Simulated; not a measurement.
# GaAs+ (quartet): one geometry, many settings at distance Ga1–As2 = 7.386 Å

Aim: run GaAs+ (quartet) at one geometry under a spread of methods and options, and see what each costs and gives.

Computed with an electronic-structure code, Gaussian basis. Level: the settings change from run to run.

15 further runs of the same task are left out: 2 for a known fault of the program, 11 that didn't finish, 2 set aside as unsound or not needed.

**1. The geometry**

The geometry derives from a PBE0/def2-TZVP stationary point (not a proven minimum). One bond is set to the value named and the two fragments are kept rigid. No spin-orbit coupling is included. The filled d shell of Ga, As may be among the frozen orbitals whatever the setting's name suggests; the logs give the count.

2 atoms, charge 1, spin multiplicity 4.

Atoms are counted from 1 here; the program's logs count them from 0.

No contacts short enough for the rule that draws bonds.

Geometry (Å):

```
Ga    0.0000    0.0000    0.0000
As    0.0000    0.0000    7.3860
```

**2. HF/aug-cc-pVDZ**

in.yaml

```yaml
crystal:
  periodic: [false, false, false]
  atoms:
    - {symbol: Ga, position_ang: [0.000000, 0.000000, 0.000000]}
    - {symbol: As, position_ang: [0.000000, 0.000000, 7.386000]}
basis:
  gaussian: {orbitals: aug-cc-pVDZ}
total_charge: 1
magnetization: {spin_polarized: false, initial_magnetization: 3}
hamiltonian: {xc: hf}
accuracy: high
output: {orbitals: {seedname: orbitals}}
```

Started as:

```
$ dft run in.yaml --threads 1 --pin off --events-out ev --progress --plain --max-ram 2393MiB
```

What it wrote:

```text
Functional definition: HF
  name "HF"
  cite "Fock, Z. Phys. 61, 126 (1930) doi:10.1007/BF01340294"
  parent pbe
  exchange = exact_x
  correlation = 0
1216 factors; integrals over basis functions are off by at most 4.6e-9 eV
mean field evaluation 1: about -113121.8192 eV, gradient 6.8e0 eV
mean field evaluation 2: about -113121.8282 eV, gradient 6.8e0 eV
mean field evaluation 4: about -113121.9706 eV, gradient 7.5e-1 eV
mean field evaluation 8: about -113121.9912 eV, gradient 2.6e-1 eV
mean field evaluation 16: about -113103.4225 eV, gradient 1.9e1 eV
mean field -113121.99424742 eV, -4157.1566117511 hartree, gradient 6.9e-8 eV, S^2 3.750000; 0 other end points of the search recorded, 0 dependent functions left out
reference -113121.99424742 eV, -4157.1566117511 hartree; 33, 30 occupied and 39, 42 virtual orbitals, 1216 factors
Total energy: -113121.99424742 eV, -4157.1566117511 hartree
```

Wall time 2.9 s (1 thread of Arm Neoverse V1, shared host).

**3. MRCISD+Q(relaxed)(3,4)/cc-pVDZ**

in.yaml

```yaml
crystal:
  periodic: [false, false, false]
  atoms:
    - {symbol: Ga, position_ang: [0.000000, 0.000000, 0.000000]}
    - {symbol: As, position_ang: [0.000000, 0.000000, 7.386000]}
basis:
  gaussian: {orbitals: cc-pVDZ}
total_charge: 1
magnetization: {spin_polarized: false, initial_magnetization: 3}
correlation: {method: fic_mrcisd_q_relaxed, electrons: outside_noble_gas, active_space: {window: {electrons: 3, orbitals: 4}, states: [{multiplicity: 4, weights: [0.5, 1, 1]}], root: 0}}
```

The command is unchanged.

What it wrote (excerpt; [...] marks lines left out):

```text
Functional definition: HF
  name "HF"
  cite "Fock, Z. Phys. 61, 126 (1930) doi:10.1007/BF01340294"
  parent pbe
[...]
980 factors; integrals over basis functions are off by at most 5.0e-8 eV
[...]
mean field -113121.94314597 eV, -4157.1547338075 hartree, gradient 2.3e-6 eV, S^2 3.750000; 0 other end points of the search recorded, 0 dependent functions left out
reference -113121.94314597 eV, -4157.1547338075 hartree; 33, 30 occupied and 21, 24 virtual orbitals, 980 factors
state -113121.48780486 eV, -4157.1380003302 hartree
state -113117.89038915 eV, -4157.0057977415 hartree
state -113117.88194200 eV, -4157.0054873144 hartree
contracted CI cycle   1: correlation 0.00000000 eV, 0.0000000000 hartree, residual 1.04e1 eV
contracted CI cycle   2: correlation -3.04733232 eV, -0.1119873973 hartree, residual 1.51e0 eV
[...]
state -113117.89038915 eV, -4157.0057977415 hartree; corrected -113121.01968094 eV, -4157.1207970935 hartree
contracted CI cycle   1: correlation 0.00000000 eV, 0.0000000000 hartree, residual 9.65e0 eV
contracted CI cycle   2: correlation -2.75825133 eV, -0.1013638668 hartree, residual 1.47e0 eV
contracted CI cycle   3: correlation -2.84220335 eV, -0.1044490466 hartree, residual 4.13e-1 eV
contracted CI cycle   4: correlation -2.84734997 eV, -0.1046381813 hartree, residual 6.79e-2 eV
contracted CI cycle   5: correlation -2.84750980 eV, -0.1046440552 hartree, residual 1.49e-2 eV
contracted CI cycle   6: correlation -2.84751786 eV, -0.1046443514 hartree, residual 3.49e-3 eV
contracted CI cycle   7: correlation -2.84751824 eV, -0.1046443652 hartree, residual 6.14e-4 eV
contracted CI cycle   8: correlation -2.84751825 eV, -0.1046443656 hartree, residual 1.83e-4 eV
state -113117.88194200 eV, -4157.0054873144 hartree; corrected -113121.01304272 eV, -4157.1205531432 hartree
Total energy: -113124.94757544 eV, -4157.2651445539 hartree
```

It took 10 s on 1 thread of Arm Neoverse V1, shared host.

From the report: 2 determinants; active occupations (of the averaged states) 1.00, 0.80, 0.60, 0.60.

**4. CCSD on ROHF/cc-pVTZ**

in.yaml

```yaml
crystal:
  periodic: [false, false, false]
  atoms:
    - {symbol: Ga, position_ang: [0.000000, 0.000000, 0.000000]}
    - {symbol: As, position_ang: [0.000000, 0.000000, 7.386000]}
basis:
  gaussian: {orbitals: cc-pVTZ}
total_charge: 1
magnetization: {spin_polarized: false, initial_magnetization: 3}
correlation: {method: ccsd, electrons: outside_noble_gas}
scf: {lower_state_search: full}
output: {forces: true}
```

Same command.

What it wrote (excerpt; [...] marks lines left out):

```text
Functional definition: HF
  name "HF"
  cite "Fock, Z. Phys. 61, 126 (1930) doi:10.1007/BF01340294"
  parent pbe
[...]
569 factors; integrals over basis functions are off by at most 2.4e-4 eV
[...]
mean field -113125.73414916 eV, -4157.2940506050 hartree, gradient 1.8e-6 eV, S^2 3.750000; 6 other end points of the search recorded, 0 dependent functions left out
[...]
28 core orbitals not correlated: weight in the atoms' cores, before any rotation towards them, 1.000 or more for the frozen orbitals, at most 0.000 for the correlated occupied ones
reference -113125.73414916 eV, -4157.2940506050 hartree; 5, 2 occupied and 53, 56 virtual orbitals, 569 factors
second order -2.66092712 eV of doubles, -0.00677332 eV of singles
cycle   1  -3.15245856 eV  change   -4.8e-1 eV  update   6.1e-2
[...]
cycle   9  -3.35324161 eV  change    5.7e-7 eV  update   1.5e-6
[...]
Total energy: -113129.08739077 eV, -4157.4172799612 hartree
Atom 0 at     0.000000     0.000000     0.000000 Å, force     0.000000     0.000000     0.005326 eV/Å
Atom 1 at     0.000000     0.000000     7.386000 Å, force    -0.000000     0.000000    -0.005326 eV/Å
Dipole moment:     0.000000    -0.000000    -3.747048 e Å
```

It took 11 s on 1 thread of Arm Neoverse V1, shared host; peak memory 0.25 GiB.

From the report: correlation -3.3532 eV; T1 0.005; largest double amplitude 0.10.

**5. CASCI(7,7)/cc-pVDZ**

in.yaml

```yaml
crystal:
  periodic: [false, false, false]
  atoms:
    - {symbol: Ga, position_ang: [0.000000, 0.000000, 0.000000]}
    - {symbol: As, position_ang: [0.000000, 0.000000, 7.386000]}
basis:
  gaussian: {orbitals: cc-pVDZ}
total_charge: 1
magnetization: {spin_polarized: false, initial_magnetization: 3}
correlation: {active_space: {window: {electrons: 7, orbitals: 7}, fixed_orbitals: true}}
```

The command is unchanged.

What it wrote:

```text
Functional definition: HF
  name "HF"
  cite "Fock, Z. Phys. 61, 126 (1930) doi:10.1007/BF01340294"
  parent pbe
  exchange = exact_x
  correlation = 0
650 factors; integrals over basis functions are off by at most 5.3e-5 eV
mean field evaluation 1: about -113121.7781 eV, gradient 6.5e0 eV
mean field evaluation 2: about -113121.7797 eV, gradient 6.5e0 eV
mean field evaluation 4: about -113121.8922 eV, gradient 1.0e0 eV
mean field evaluation 8: about -113121.9418 eV, gradient 1.9e-1 eV
mean field -113121.94314527 eV, -4157.1547337816 hartree, gradient 6.1e-6 eV, S^2 3.750000; 0 other end points of the search recorded, 0 dependent functions left out
reference -113121.94314527 eV, -4157.1547337816 hartree; 33, 30 occupied and 21, 24 virtual orbitals, 650 factors
state -113122.27895734 eV, -4157.1670746475 hartree
Total energy: -113122.27895734 eV, -4157.1670746475 hartree
```

Wall time 0.93 s (1 thread of Arm Neoverse V1, shared host).

From the report: 112 determinants; active occupations 2.00, 1.96, 1.00, 1.00, 1.00, 0.02, 0.02.

**6. CCSDT(Q)/cc-pVDZ**

in.yaml

```yaml
crystal:
  periodic: [false, false, false]
  atoms:
    - {symbol: Ga, position_ang: [0.000000, 0.000000, 0.000000]}
    - {symbol: As, position_ang: [0.000000, 0.000000, 7.386000]}
basis:
  gaussian: {orbitals: cc-pVDZ}
total_charge: 1
magnetization: {spin_polarized: true, initial_magnetization: 3}
hamiltonian: {xc: {name: PBE0}, pseudopotentials: {relativity: scalar}}
correlation: {method: ccsdt_q, electrons: outside_noble_gas}
scf: {lower_state_search: off}
```

The command is unchanged.

What it wrote (excerpt; [...] marks lines left out):

```text
Functional definition: PBE0
  name "PBE0"
  cite "Adamo & Barone, J. Chem. Phys. 110, 6158 (1999) doi:10.1063/1.478522"
  cite "Perdew, Burke & Ernzerhof, Phys. Rev. Lett. 77, 3865 (1996) doi:10.1103/PhysRevLett.77.3865"
  parent pbe
[...]
980 factors; integrals over basis functions are off by at most 5.4e-8 eV
[...]
mean field -114131.51027282 eV, -4194.2556414100 hartree, gradient 4.4e-6 eV, S^2 3.750386; 0 other end points of the search recorded, 0 dependent functions left out
28 core orbitals not correlated: weight in the atoms' cores, before any rotation towards them, 1.000 or more for the frozen orbitals, at most 0.000 for the correlated occupied ones
reference -114058.89394215 eV, -4191.5870404790 hartree; 5, 2 occupied and 21, 24 virtual orbitals, 980 factors
second order -2.13580733 eV of doubles, -0.05437959 eV of singles
cycle   1  -2.71224850 eV  change   -5.2e-1 eV  update   6.5e-2
[...]
cycle  15  -2.95020442 eV  change   -1.7e-7 eV  update   3.4e-7
perturbative correction -0.00153204 eV, -0.0000563013 hartree
Total energy: -114061.84567861 eV, -4191.6955147930 hartree
Relativity: scalar
Checks for a lower state left out: stability, starts, cluster_reference, orbital_swaps, neighbouring_geometries, increment
```

It took 5.5 s on 1 thread of Arm Neoverse V1, shared host.

From the report: ⟨S²⟩ of the determinant 3.750 (pure quartet: 3.75); correlation -2.9517 eV; T1 0.017; largest double amplitude 0.10. The orbitals are Kohn-Sham ones, so correlation energy and T1 don't compare with those on Hartree-Fock orbitals.

**7. MP2 on ROHF/6-31G**

in.yaml

```yaml
crystal:
  periodic: [false, false, false]
  atoms:
    - {symbol: Ga, position_ang: [0.000000, 0.000000, 0.000000]}
    - {symbol: As, position_ang: [0.000000, 0.000000, 7.386000]}
basis:
  gaussian: {orbitals: 6-31G}
total_charge: 1
magnetization: {spin_polarized: false, initial_magnetization: 3}
correlation: {method: mp2, electrons: valence}
accuracy: high
```

The command is unchanged.

What it wrote:

```text
Functional definition: HF
  name "HF"
  cite "Fock, Z. Phys. 61, 126 (1930) doi:10.1007/BF01340294"
  parent pbe
  exchange = exact_x
  correlation = 0
758 factors; integrals over basis functions are off by at most 1.5e-8 eV
mean field evaluation 1: about -113105.5058 eV, gradient 8.4e0 eV
mean field evaluation 2: about -113105.5175 eV, gradient 8.3e0 eV
mean field evaluation 4: about -113105.6698 eV, gradient 7.6e-1 eV
mean field evaluation 8: about -113105.6782 eV, gradient 3.6e-1 eV
mean field evaluation 16: about -113105.6835 eV, gradient 6.3e-8 eV
mean field -113105.68349571 eV, -4156.5572026816 hartree, gradient 8.2e-8 eV, S^2 3.750000; 0 other end points of the search recorded, 0 dependent functions left out
18 core orbitals not correlated: weight in the atoms' cores, before any rotation towards them, 1.000 or more for the frozen orbitals, at most 0.000 for the correlated occupied ones
reference -113105.68349571 eV, -4156.5572026816 hartree; 15, 12 occupied and 25, 28 virtual orbitals, 758 factors
second order -9.54418478 eV of doubles, -0.00837115 eV of singles
Total energy: -113115.23605163 eV, -4156.9082526367 hartree
```

Run time: 1.6 s. Hardware: 1 thread of Arm Neoverse V1, shared host.

**8. CCSD/cc-pVDZ**

in.yaml

```yaml
crystal:
  periodic: [false, false, false]
  atoms:
    - {symbol: Ga, position_ang: [0.000000, 0.000000, 0.000000]}
    - {symbol: As, position_ang: [0.000000, 0.000000, 7.386000]}
basis:
  gaussian: {orbitals: cc-pVDZ}
total_charge: 1
magnetization: {spin_polarized: false, initial_magnetization: 3}
hamiltonian: {xc: {name: PBE0}}
correlation: {method: ccsd, electrons: outside_noble_gas}
output: {forces: true}
```

The command is unchanged.

What it wrote (excerpt; [...] marks lines left out):

```text
Functional definition: PBE0
  name "PBE0"
  cite "Adamo & Barone, J. Chem. Phys. 110, 6158 (1999) doi:10.1063/1.478522"
  cite "Perdew, Burke & Ernzerhof, Phys. Rev. Lett. 77, 3865 (1996) doi:10.1103/PhysRevLett.77.3865"
  parent pbe
[...]
650 factors; integrals over basis functions are off by at most 5.3e-5 eV
[...]
mean field -113194.32358956 eV, -4159.8146660482 hartree, gradient 2.0e-6 eV, S^2 3.750000; 6 other end points of the search recorded, 0 dependent functions left out
28 core orbitals not correlated: weight in the atoms' cores, before any rotation towards them, 1.000 or more for the frozen orbitals, at most 0.000 for the correlated occupied ones
reference -113121.63466463 eV, -4157.1433973271 hartree; 5, 2 occupied and 21, 24 virtual orbitals, 650 factors
second order -2.14698021 eV of doubles, -0.05310803 eV of singles
cycle   1  -2.72569822 eV  change   -5.3e-1 eV  update   6.5e-2
[...]
cycle  12  -2.94292610 eV  change    1.8e-7 eV  update   1.2e-7
[...]
Total energy: -113124.57759072 eV, -4157.2515478663 hartree
Atom 0 at     0.000000     0.000000     0.000000 Å, force     0.000000     0.000000     0.003527 eV/Å
Atom 1 at     0.000000     0.000000     7.386000 Å, force    -0.000000     0.000000    -0.003527 eV/Å
Dipole moment:     0.000000     0.000000    -3.772434 e Å
```

It took 8.5 s on 1 thread of Arm Neoverse V1, shared host.

From the report: correlation -2.9429 eV; T1 0.016; largest double amplitude 0.10. The orbitals are Kohn-Sham ones, so correlation energy and T1 don't compare with those on Hartree-Fock orbitals.

**9. CCSDT(Q) on UHF/def2-SVP**

in.yaml

```yaml
crystal:
  periodic: [false, false, false]
  atoms:
    - {symbol: Ga, position_ang: [0.000000, 0.000000, 0.000000]}
    - {symbol: As, position_ang: [0.000000, 0.000000, 7.386000]}
basis:
  gaussian: {orbitals: def2-SVP}
total_charge: 1
magnetization: {spin_polarized: true, initial_magnetization: 3}
correlation: {method: ccsdt_q, electrons: outside_noble_gas, diis_vectors: 2}
scf: {lower_state_search: full}
```

The command is unchanged.

What it wrote (excerpt; [...] marks lines left out):

```text
Functional definition: HF
  name "HF"
  cite "Fock, Z. Phys. 61, 126 (1930) doi:10.1007/BF01340294"
  parent pbe
[...]
886 factors; integrals over basis functions are off by at most 4.8e-8 eV
[...]
mean field -113109.22508752 eV, -4156.6873537799 hartree, gradient 3.0e-6 eV, S^2 3.750762; 3 other end points of the search recorded, 0 dependent functions left out
28 core orbitals not correlated: weight in the atoms' cores, before any rotation towards them, 1.000 or more for the frozen orbitals, at most 0.000 for the correlated occupied ones
reference -113109.22508752 eV, -4156.6873537799 hartree; 5, 2 occupied and 31, 34 virtual orbitals, 886 factors
second order -2.20006562 eV of doubles, -0.00000000 eV of singles
cycle   1  -2.71395280 eV  change   -5.1e-1 eV  update   6.5e-2
[...]
cycle  16  -2.96098164 eV  change    5.5e-9 eV  update   7.0e-7
perturbative correction -0.00156348 eV, -0.0000574566 hartree
Total energy: -113112.18763263 eV, -4156.7962253048 hartree
```

Wall time 11 s (1 thread of Arm Neoverse V1, shared host).

From the report: ⟨S²⟩ of the determinant 3.751 (pure quartet: 3.75); correlation -2.9625 eV; T1 0.004; largest double amplitude 0.10.

**10. CCSDT on ROHF/def2-SVP**

in.yaml

```yaml
crystal:
  periodic: [false, false, false]
  atoms:
    - {symbol: Ga, position_ang: [0.000000, 0.000000, 0.000000]}
    - {symbol: As, position_ang: [0.000000, 0.000000, 7.386000]}
basis:
  gaussian: {orbitals: def2-SVP}
total_charge: 1
magnetization: {spin_polarized: false, initial_magnetization: 3}
correlation: {method: ccsdt, electrons: outside_noble_gas}
```

The command is unchanged.

What it wrote (excerpt; [...] marks lines left out):

```text
Functional definition: HF
  name "HF"
  cite "Fock, Z. Phys. 61, 126 (1930) doi:10.1007/BF01340294"
  parent pbe
[...]
886 factors; integrals over basis functions are off by at most 4.8e-8 eV
[...]
mean field -113109.20300747 eV, -4156.6865423532 hartree, gradient 2.0e-6 eV, S^2 3.750000; 0 other end points of the search recorded, 0 dependent functions left out
[...]
28 core orbitals not correlated: weight in the atoms' cores, before any rotation towards them, 1.000 or more for the frozen orbitals, at most 0.000 for the correlated occupied ones
reference -113109.20300747 eV, -4156.6865423532 hartree; 5, 2 occupied and 31, 34 virtual orbitals, 886 factors
second order -2.20461801 eV of doubles, -0.00016193 eV of singles
cycle   1  -2.71830700 eV  change   -5.1e-1 eV  update   6.5e-2
[...]
cycle  16  -2.96495867 eV  change   -1.1e-9 eV  update   4.4e-7
Total energy: -113112.16796614 eV, -4156.7955025745 hartree
```

It took 5.5 s on 1 thread of Arm Neoverse V1, shared host.

From the report: correlation -2.9650 eV; T1 0.004; largest double amplitude 0.10.

**11. All runs side by side**

Where basis and cores are those of an earlier UCCSDT(Q)/cc-pVTZ run (-113129.2016 eV), and the state is the same kind, the miss against it is given.

| level | correlated | functions | energy (eV) | from UCCSDT(Q) (meV) | time |
| --- | --- | --- | --- | --- | --- |
| HF/aug-cc-pVDZ |  | 72 | -113121.9942 |  | 2.9 s |
| MRCISD+Q(relaxed)(3,4)/cc-pVDZ (lowest root of an average) | outside noble gas | 54 | -113124.9476 |  | 10 s |
| CCSD on ROHF/cc-pVTZ | outside noble gas | 86 | -113129.0874 | 114.2 | 11 s |
| CASCI(7,7)/cc-pVDZ |  | 54 | -113122.2790 |  | 0.93 s |
| CCSDT(Q)/cc-pVDZ (on PBE0 orbitals, relativity set) | outside noble gas | 54 | -114061.8457 |  | 5.5 s |
| MP2 on ROHF/6-31G | valence | 58 | -113115.2361 |  | 1.6 s |
| CCSD/cc-pVDZ (on PBE0 orbitals) | outside noble gas | 54 | -113124.5776 |  | 8.5 s |
| CCSDT(Q) on UHF/def2-SVP | outside noble gas | 64 | -113112.1876 |  | 11 s |
| CCSDT on ROHF/def2-SVP | outside noble gas | 64 | -113112.1680 |  | 5.5 s |

**12. Summary of results**

| quantity | value |
| --- | --- |
| runs | 9 |
| quickest | CASCI(7,7)/cc-pVDZ, 0.93 s |
| slowest | CCSD on ROHF/cc-pVTZ, 11 s |

Total energies in different bases, with other cores or another treatment of relativity can't be set against each other. CCSD on ROHF/cc-pVTZ took 11 times as long as CASCI(7,7)/cc-pVDZ; the jobs differ in more than the method.
